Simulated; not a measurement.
# Sr: a two-dimensional strain map, part 2 of 3

The task, for Sr: map the energy over biaxial and axial strain.

DFT PBEsol, scalar-relativistic, plane waves, PAW. Earlier steps stand in the parts before.

### Step 8. At p = 0.000, q = 0.050

File input.yaml:

```yaml
crystal:
  lattice:
    - [0.0, 3.04235, 3.1944675]
    - [3.04235, 0.0, 3.1944675]
    - [3.04235, 3.04235, 0.0]
  atoms:
    - { symbol: Sr, position: [0.0, 0.0, 0.0] }
basis:
  ecutwfc: 420
kpoints:
  mp_grid: { grid: [10, 10, 10] }
hamiltonian:
  xc: pbesol
scf:
  occupations: { method: gaussian, width: 0.03 }
output:
  forces: true
  stress: true
  eigenvalues: true
```

On the command line:

```sh
> dft run input.yaml --threads 1 --pin off --max-ram 2560MiB --backend cpu --events-out ev --progress --plain --runs-dir out
```

Standard output, shortened:

```text
[...]
SCF converged after 6 iterations
Free energy (F): -3492.178297 eV
[...]
E sigma→0 (E₀):  -3492.177816 eV
Entropy (-TS):   -0.000963 eV (-0.963 meV/atom)
Fermi energy:    4.523498 eV
[...]
--- Forces (eV/Å), atoms counted from 1 ---
  atom   1  Sr    -0.00000000    -0.00000000     0.00000000
[...]
--- Stress (GPa, compression-positive) ---
       -1.200501       0.000000       0.000000
        0.000000      -1.200501       0.000000
        0.000000       0.000000      -1.431130
  P = ⅓ Tr σ = -1.2774 GPa (-12.774 kbar)
--- Band table (eV; the first three rows and the last of 102) ---
  k-point 0: bands = ["-32.1712", "-14.0833", "-14.0800", "-14.0800", "0.9572", "6.6007", "6.8509", "6.8509", "7.9102"]
[...]
```

Run time: 0.94 s. Hardware: 1 thread of AMD EPYC 9R45 (Zen 5), shared host; peak memory 0.39 GiB.

### Step 9. p = 0.050, q = -0.050

input.yaml: that of step 8 with these lines changed.

```diff
@@ -2,5 +2,5 @@
   lattice:
-    - [0.0, 3.04235, 3.1944675]
-    - [3.04235, 0.0, 3.1944675]
-    - [3.04235, 3.04235, 0.0]
+    - [0.0, 3.1944675, 2.8902325]
+    - [3.1944675, 0.0, 2.8902325]
+    - [3.1944675, 3.1944675, 0.0]
   atoms:
```

On the command line:

```sh
> dft run input.yaml --threads 1 --pin off --max-ram 2560MiB --backend cpu --events-out ev --progress --plain --runs-dir out
```

Standard output, shortened:

```text
[...]
SCF converged after 6 iterations
Free energy (F): -3492.178318 eV
[...]
E sigma→0 (E₀):  -3492.177793 eV
Entropy (-TS):   -0.001049 eV (-1.049 meV/atom)
Fermi energy:    4.533407 eV
[...]
--- Forces (eV/Å), atoms counted from 1 ---
  atom   1  Sr    -0.00000000     0.00000000    -0.00000000
[...]
--- Stress (GPa, compression-positive) ---
       -1.339119       0.000000       0.000000
        0.000000      -1.339119       0.000000
        0.000000       0.000000      -1.214838
  P = ⅓ Tr σ = -1.2977 GPa (-12.977 kbar)
--- Band table (eV; the first three rows and the last of 102) ---
  k-point 0: bands = ["-32.1499", "-14.0613", "-14.0613", "-14.0554", "0.9705", "6.6602", "6.6602", "7.1230", "7.7474"]
[...]
```

It took 0.94 s on 1 thread of AMD EPYC 9R45 (Zen 5), shared host; peak memory 0.4 GiB.

### Step 10. At p = 0.050, q = 0.000

input.yaml: that of step 9 with these lines changed.

```diff
@@ -2,4 +2,4 @@
   lattice:
-    - [0.0, 3.1944675, 2.8902325]
-    - [3.1944675, 0.0, 2.8902325]
+    - [0.0, 3.1944675, 3.04235]
+    - [3.1944675, 0.0, 3.04235]
     - [3.1944675, 3.1944675, 0.0]
```

On the command line:

```sh
> dft run input.yaml --threads 1 --pin off --max-ram 2560MiB --backend cpu --events-out ev --progress --plain --runs-dir out
```

Standard output, shortened:

```text
[...]
SCF converged after 6 iterations
Free energy (F): -3492.151970 eV
[...]
E sigma→0 (E₀):  -3492.151476 eV
Entropy (-TS):   -0.000990 eV (-0.990 meV/atom)
Fermi energy:    4.210389 eV
[...]
--- Forces (eV/Å), atoms counted from 1 ---
  atom   1  Sr    -0.00000000     0.00000000     0.00000000
[...]
--- Stress (GPa, compression-positive) ---
       -1.652908       0.000000       0.000000
        0.000000      -1.652908       0.000000
        0.000000       0.000000      -1.523289
  P = ⅓ Tr σ = -1.6097 GPa (-16.097 kbar)
--- Band table (eV; the first three rows and the last of 102) ---
  k-point 0: bands = ["-32.5801", "-14.4950", "-14.4950", "-14.4929", "0.7281", "6.3315", "6.3315", "6.5575", "7.5073"]
[...]
```

Run time: 1 s. Hardware: 1 thread of AMD EPYC 9R45 (Zen 5), shared host; peak memory 0.4 GiB.

### Step 11. At p = 0.050, q = 0.050

input.yaml: that of step 10 with these lines changed.

```diff
@@ -2,4 +2,4 @@
   lattice:
-    - [0.0, 3.1944675, 3.04235]
-    - [3.1944675, 0.0, 3.04235]
+    - [0.0, 3.1944675, 3.1944675]
+    - [3.1944675, 0.0, 3.1944675]
     - [3.1944675, 3.1944675, 0.0]
```

On the command line:

```sh
> dft run input.yaml --threads 1 --pin off --max-ram 2560MiB --backend cpu --events-out ev --progress --plain --runs-dir out
```

Standard output, shortened:

```text
[...]
SCF converged after 6 iterations
Free energy (F): -3492.118527 eV
[...]
E sigma→0 (E₀):  -3492.117999 eV
Entropy (-TS):   -0.001056 eV (-1.056 meV/atom)
Fermi energy:    3.901731 eV
[...]
--- Forces (eV/Å), atoms counted from 1 ---
  atom   1  Sr    -0.00000000    -0.00000000    -0.00000000
[...]
--- Stress (GPa, compression-positive) ---
       -1.890682       0.000000      -0.000000
        0.000000      -1.890682       0.000000
        0.000000       0.000000      -1.890682
  P = ⅓ Tr σ = -1.8907 GPa (-18.907 kbar)
--- Band table (eV; the first three rows and the last of 47) ---
  k-point 0: bands = ["-32.9729", "-14.8903", "-14.8903", "-14.8903", "0.5127", "6.0528", "6.0528", "6.0528", "7.2742"]
[...]
```

Wall time 0.59 s (1 thread of AMD EPYC 9R45 (Zen 5), shared host); peak memory 0.37 GiB.

### Step 12. At p = -0.050, q = -0.025

input.yaml: that of step 11 with these lines changed.

```diff
@@ -2,5 +2,5 @@
   lattice:
-    - [0.0, 3.1944675, 3.1944675]
-    - [3.1944675, 0.0, 3.1944675]
-    - [3.1944675, 3.1944675, 0.0]
+    - [0.0, 2.8902325, 2.96629125]
+    - [2.8902325, 0.0, 2.96629125]
+    - [2.8902325, 2.8902325, 0.0]
   atoms:
```

On the command line:

```sh
> dft run input.yaml --threads 1 --pin off --max-ram 2560MiB --backend cpu --events-out ev --progress --plain --runs-dir out
```

Standard output, shortened:

```text
[...]
SCF converged after 6 iterations
Free energy (F): -3492.209150 eV
[...]
E sigma→0 (E₀):  -3492.208803 eV
Entropy (-TS):   -0.000693 eV (-0.693 meV/atom)
Fermi energy:    5.749107 eV
[...]
--- Forces (eV/Å), atoms counted from 1 ---
  atom   1  Sr    -0.00000000     0.00000000    -0.00000000
[...]
--- Stress (GPa, compression-positive) ---
        0.580815       0.000000       0.000000
        0.000000       0.580815       0.000000
        0.000000       0.000000       0.545717
  P = ⅓ Tr σ = 0.5691 GPa (5.691 kbar)
--- Band table (eV; the first three rows and the last of 102) ---
  k-point 0: bands = ["-30.5887", "-12.4685", "-12.4648", "-12.4648", "1.9163", "8.0819", "8.2319", "8.2319", "9.6997"]
[...]
```

Run time: 0.85 s. Hardware: 1 thread of AMD EPYC 9R45 (Zen 5), shared host; peak memory 0.38 GiB.

### Step 13. p = -0.050, q = 0.025

input.yaml: that of step 12 with these lines changed.

```diff
@@ -2,4 +2,4 @@
   lattice:
-    - [0.0, 2.8902325, 2.96629125]
-    - [2.8902325, 0.0, 2.96629125]
+    - [0.0, 2.8902325, 3.11840875]
+    - [2.8902325, 0.0, 3.11840875]
     - [2.8902325, 2.8902325, 0.0]
```

On the command line:

```sh
> dft run input.yaml --threads 1 --pin off --max-ram 2560MiB --backend cpu --events-out ev --progress --plain --runs-dir out
```

Standard output, shortened:

```text
Warning: RAYON_NUM_THREADS=1 ignored (pool sized by the plan → 1); use --threads N
[...]
[... 3 set-up lines as earlier in the session ...]
[...]
Crystal: 1 atoms, lattice volume = 52.099 Å³
Basis set: ecut = 420 eV, 999 PW (Γ), exchange–correlation on 60×60×60 points (8 copies of the dense FFT grid, shifted against one another)
[...]
Fermi energy:    5.397296 eV
[...]
--- Forces (eV/Å), atoms counted from 1 ---
  atom   1  Sr     0.00000000     0.00000000    -0.00000000
[...]
--- Stress (GPa, compression-positive) ---
        0.043305       0.000000       0.000000
        0.000000       0.043305       0.000000
        0.000000       0.000000      -0.447923
  P = ⅓ Tr σ = -0.1204 GPa (-1.204 kbar)
--- Band table (eV; the first three rows and the last of 102) ---
  k-point 0: bands = ["-31.0530", "-12.9494", "-12.9390", "-12.9390", "1.6237", "7.4894", "7.9264", "7.9264", "8.9247"]
[...]
```

Run time: 0.85 s. Hardware: 1 thread of AMD EPYC 9R45 (Zen 5), shared host; peak memory 0.38 GiB.

### Step 14. p = -0.025, q = -0.050

File input.yaml:

```yaml
crystal:
  lattice:
    - [0.0, 2.96629125, 2.8902325]
    - [2.96629125, 0.0, 2.8902325]
    - [2.96629125, 2.96629125, 0.0]
  atoms:
    - { symbol: Sr, position: [0.0, 0.0, 0.0] }
basis:
  ecutwfc: 420
kpoints:
  mp_grid: { grid: [10, 10, 10] }
hamiltonian:
  xc: pbesol
scf:
  occupations: { method: gaussian, width: 0.03 }
output:
  forces: true
  stress: true
  eigenvalues: true
  write_density: true
  write_potential: true
  elf: true
  volumetric_format: npy
```

On the command line:

```sh
> dft run input.yaml --threads 1 --pin off --max-ram 2560MiB --backend cpu --events-out ev --progress --plain --runs-dir out
```

Standard output, shortened:

```text
Warning: RAYON_NUM_THREADS=1 ignored (pool sized by the plan → 1); use --threads N
[...]
[... 3 set-up lines as earlier in the session ...]
[...]
Crystal: 1 atoms, lattice volume = 50.862 Å³
Basis set: ecut = 420 eV, 957 PW (Γ), exchange–correlation on 60×60×60 points (8 copies of the dense FFT grid, shifted against one another)
[...]
Fermi energy:    5.563968 eV
[...]
--- Forces (eV/Å), atoms counted from 1 ---
  atom   1  Sr    -0.00000000     0.00000000     0.00000000
[...]
--- Stress (GPa, compression-positive) ---
        0.184756       0.000000       0.000000
        0.000000       0.184756       0.000000
        0.000000       0.000000       0.211585
  P = ⅓ Tr σ = 0.1937 GPa (1.937 kbar)
--- Band table (eV; the first three rows and the last of 102) ---
  k-point 0: bands = ["-30.8298", "-12.7154", "-12.7154", "-12.7120", "1.7615", "7.9147", "7.9147", "8.0568", "9.4450"]
[...]
```

Run time: 1.1 s. Hardware: 1 thread of AMD EPYC 9R45 (Zen 5), shared host; peak memory 0.39 GiB.

Axes a, b and c in the maps are those of this run's conventional cell (a, b, c = 4.195, 4.195, 5.780 Å).

Density in a lattice plane of the grid's cell (edges 4.19 and 5.78 Å, at 0.000 of the third edge), which holds Sr.

Values in e/Å³, 12 rows by 8 columns:
```
2.57 1.75 0.29 0.06 0.05 0.06 0.29 1.75
0.67 0.35 0.09 0.05 0.04 0.05 0.09 0.35
0.09 0.07 0.05 0.04 0.04 0.04 0.05 0.07
0.05 0.05 0.05 0.04 0.04 0.04 0.05 0.05
0.04 0.04 0.05 0.05 0.05 0.05 0.05 0.04
0.04 0.04 0.05 0.05 0.05 0.05 0.05 0.04
0.04 0.04 0.05 0.05 0.05 0.05 0.05 0.04
0.05 0.05 0.05 0.04 0.04 0.04 0.05 0.05
0.09 0.07 0.05 0.04 0.04 0.04 0.05 0.07
0.67 0.35 0.09 0.05 0.04 0.05 0.09 0.35
2.57 1.75 0.29 0.06 0.05 0.06 0.29 1.75
1.10 2.53 0.49 0.06 0.05 0.06 0.49 2.53
```
Columns run along the first of these edges and rows up along the second, over one cell in 8 and 12 even steps from the bottom left corner. Atoms in the plane (fractional): Sr at (0.00, 0.00).

ELF in the same plane.

Ten even steps from ' ' (0.00) to '@' (0.86):
```
--++@@@@%%--....::--::....--%%@@@@++
@@@@@@@@**..  ..::--::..  ..**@@@@@@
@@@@%%++::  ..::--==--::..  ::++%%@@
++==::..    ..--==++==--..    ..::==
..........::--==++++++==--::........
..::::::--====++++++++++====--::::::
++++++++++++++++======++++++++++++++
######******++====--====++******####
########****++==------==++****######
########****++==------==++****######
########****++==------==++****######
######******++====--====++******####
++++++++++++++++======++++++++++++++
..::::::--====++++++++++====--::::::
..........::--==++++++==--::........
++==::..    ..--==++==--..    ..::==
@@@@%%++::  ..::--==--::..  ::++%%@@
@@@@@@@@**..  ..::--::..  ..**@@@@@@
--++@@@@%%--....::--::....--%%@@@@++
  ::##@@@@==....::--::....==@@@@##::
```
Columns run along the first of these edges and rows up along the second, over one cell in 18 and 20 even steps from the bottom left corner. Atoms in the plane (fractional): Sr at (0.00, 0.00).

Both are smooth fields of the valence electrons: close to the nuclei they are not physical.

The highest ELF values outside the cores: 0.66 between the atoms, 2.9 Å from Sr.

### Step 15. At p = -0.025, q = 0.000

File input.yaml:

```yaml
crystal:
  lattice:
    - [0.0, 2.96629125, 3.04235]
    - [2.96629125, 0.0, 3.04235]
    - [2.96629125, 2.96629125, 0.0]
  atoms:
    - { symbol: Sr, position: [0.0, 0.0, 0.0] }
basis:
  ecutwfc: 420
kpoints:
  mp_grid: { grid: [10, 10, 10] }
hamiltonian:
  xc: pbesol
scf:
  occupations: { method: gaussian, width: 0.03 }
output:
  forces: true
  stress: true
  eigenvalues: true
```

On the command line:

```sh
> dft run input.yaml --threads 1 --pin off --max-ram 2560MiB --backend cpu --events-out ev --progress --plain --runs-dir out
```

Standard output, shortened:

```text
[...]
SCF converged after 6 iterations
Free energy (F): -3492.210074 eV
[...]
E sigma→0 (E₀):  -3492.209604 eV
Entropy (-TS):   -0.000940 eV (-0.940 meV/atom)
Fermi energy:    5.198070 eV
[...]
--- Forces (eV/Å), atoms counted from 1 ---
  atom   1  Sr    -0.00000000     0.00000000     0.00000000
[...]
--- Stress (GPa, compression-positive) ---
       -0.407004       0.000000       0.000000
        0.000000      -0.407004       0.000000
        0.000000       0.000000      -0.470917
  P = ⅓ Tr σ = -0.4283 GPa (-4.283 kbar)
--- Band table (eV; the first three rows and the last of 102) ---
  k-point 0: bands = ["-31.2956", "-13.1933", "-13.1906", "-13.1906", "1.4704", "7.4483", "7.5859", "7.5859", "8.9401"]
[...]
```

Wall time 0.89 s (1 thread of AMD EPYC 9R45 (Zen 5), shared host); peak memory 0.39 GiB.

### Step 16. Point p = -0.025, q = 0.050

input.yaml: that of step 15 with these lines changed.

```diff
@@ -2,4 +2,4 @@
   lattice:
-    - [0.0, 2.96629125, 3.04235]
-    - [2.96629125, 0.0, 3.04235]
+    - [0.0, 2.96629125, 3.1944675]
+    - [2.96629125, 0.0, 3.1944675]
     - [2.96629125, 2.96629125, 0.0]
```

On the command line:

```sh
> dft run input.yaml --threads 1 --pin off --max-ram 2560MiB --backend cpu --events-out ev --progress --plain --runs-dir out
```

Standard output, shortened:

```text
Warning: RAYON_NUM_THREADS=1 ignored (pool sized by the plan → 1); use --threads N
[...]
[... 3 set-up lines as earlier in the session ...]
[...]
Crystal: 1 atoms, lattice volume = 56.215 Å³
Basis set: ecut = 420 eV, 1095 PW (Γ), exchange–correlation on 60×60×60 points (8 copies of the dense FFT grid, shifted against one another)
[...]
Fermi energy:    4.865155 eV
[...]
--- Forces (eV/Å), atoms counted from 1 ---
  atom   1  Sr     0.00000000     0.00000000     0.00000000
[...]
--- Stress (GPa, compression-positive) ---
       -0.752376       0.000000       0.000000
        0.000000      -0.752376       0.000000
        0.000000       0.000000      -1.182709
  P = ⅓ Tr σ = -0.8958 GPa (-8.958 kbar)
--- Band table (eV; the first three rows and the last of 102) ---
  k-point 0: bands = ["-31.7338", "-13.6424", "-13.6346", "-13.6346", "1.2113", "6.9000", "7.3009", "7.3009", "8.2324"]
[...]
```

Wall time 0.89 s (1 thread of AMD EPYC 9R45 (Zen 5), shared host); peak memory 0.39 GiB.

### Step 17. p = 0.000, q = -0.025

input.yaml: that of step 16 with these lines changed.

```diff
@@ -2,5 +2,5 @@
   lattice:
-    - [0.0, 2.96629125, 3.1944675]
-    - [2.96629125, 0.0, 3.1944675]
-    - [2.96629125, 2.96629125, 0.0]
+    - [0.0, 3.04235, 2.96629125]
+    - [3.04235, 0.0, 2.96629125]
+    - [3.04235, 3.04235, 0.0]
   atoms:
```

On the command line:

```sh
> dft run input.yaml --threads 1 --pin off --max-ram 2560MiB --backend cpu --events-out ev --progress --plain --runs-dir out
```

Standard output, shortened:

```text
[...]
SCF converged after 6 iterations
Free energy (F): -3492.205281 eV
[...]
E sigma→0 (E₀):  -3492.204620 eV
Entropy (-TS):   -0.001323 eV (-1.323 meV/atom)
Fermi energy:    5.020248 eV
[...]
--- Forces (eV/Å), atoms counted from 1 ---
  atom   1  Sr    -0.00000000     0.00000000    -0.00000000
[...]
--- Stress (GPa, compression-positive) ---
       -0.699890       0.000000       0.000000
        0.000000      -0.699890       0.000000
        0.000000       0.000000      -0.632446
  P = ⅓ Tr σ = -0.6774 GPa (-6.774 kbar)
--- Band table (eV; the first three rows and the last of 102) ---
  k-point 0: bands = ["-31.5220", "-13.4233", "-13.4233", "-13.4209", "1.3334", "7.2933", "7.2933", "7.4243", "8.7047"]
[...]
```

It took 0.87 s on 1 thread of AMD EPYC 9R45 (Zen 5), shared host; peak memory 0.38 GiB.

### Step 18. p = 0.000, q = 0.025

input.yaml: that of step 17 with these lines changed.

```diff
@@ -2,4 +2,4 @@
   lattice:
-    - [0.0, 3.04235, 2.96629125]
-    - [3.04235, 0.0, 2.96629125]
+    - [0.0, 3.04235, 3.11840875]
+    - [3.04235, 0.0, 3.11840875]
     - [3.04235, 3.04235, 0.0]
```

On the command line:

```sh
> dft run input.yaml --threads 1 --pin off --max-ram 2560MiB --backend cpu --events-out ev --progress --plain --runs-dir out
```

Standard output, shortened:

```text
[...]
SCF converged after 6 iterations
Free energy (F): -3492.189534 eV
[...]
E sigma→0 (E₀):  -3492.188943 eV
Entropy (-TS):   -0.001181 eV (-1.181 meV/atom)
Fermi energy:    4.676697 eV
[...]
--- Forces (eV/Å), atoms counted from 1 ---
  atom   1  Sr    -0.00000000     0.00000000    -0.00000000
[...]
--- Stress (GPa, compression-positive) ---
       -1.080759       0.000000       0.000000
        0.000000      -1.080759       0.000000
        0.000000       0.000000      -1.134752
  P = ⅓ Tr σ = -1.0988 GPa (-10.988 kbar)
--- Band table (eV; the first three rows and the last of 102) ---
  k-point 0: bands = ["-31.9613", "-13.8699", "-13.8683", "-13.8683", "1.0755", "6.8613", "6.9882", "6.9882", "8.2383"]
[...]
```

It took 0.9 s on 1 thread of AMD EPYC 9R45 (Zen 5), shared host; peak memory 0.39 GiB.

### Step 19. At p = 0.025, q = -0.050

input.yaml: that of step 18 with these lines changed.

```diff
@@ -2,5 +2,5 @@
   lattice:
-    - [0.0, 3.04235, 3.11840875]
-    - [3.04235, 0.0, 3.11840875]
-    - [3.04235, 3.04235, 0.0]
+    - [0.0, 3.11840875, 2.8902325]
+    - [3.11840875, 0.0, 2.8902325]
+    - [3.11840875, 3.11840875, 0.0]
   atoms:
```

On the command line:

```sh
> dft run input.yaml --threads 1 --pin off --max-ram 2560MiB --backend cpu --events-out ev --progress --plain --runs-dir out
```

Standard output, shortened:

```text
[...]
SCF converged after 6 iterations
Free energy (F): -3492.197940 eV
[...]
E sigma→0 (E₀):  -3492.197279 eV
Entropy (-TS):   -0.001321 eV (-1.321 meV/atom)
Fermi energy:    4.864863 eV
[...]
--- Forces (eV/Å), atoms counted from 1 ---
  atom   1  Sr    -0.00000000     0.00000000    -0.00000000
[...]
--- Stress (GPa, compression-positive) ---
       -0.924455       0.000000       0.000000
        0.000000      -0.924455       0.000000
        0.000000       0.000000      -0.863168
  P = ⅓ Tr σ = -0.9040 GPa (-9.040 kbar)
--- Band table (eV; the first three rows and the last of 102) ---
  k-point 0: bands = ["-31.7321", "-13.6377", "-13.6377", "-13.6318", "1.2115", "7.0466", "7.0466", "7.4184", "8.2719"]
[...]
```

Wall time 0.86 s (1 thread of AMD EPYC 9R45 (Zen 5), shared host); peak memory 0.39 GiB.

[end of part 2 of 3]
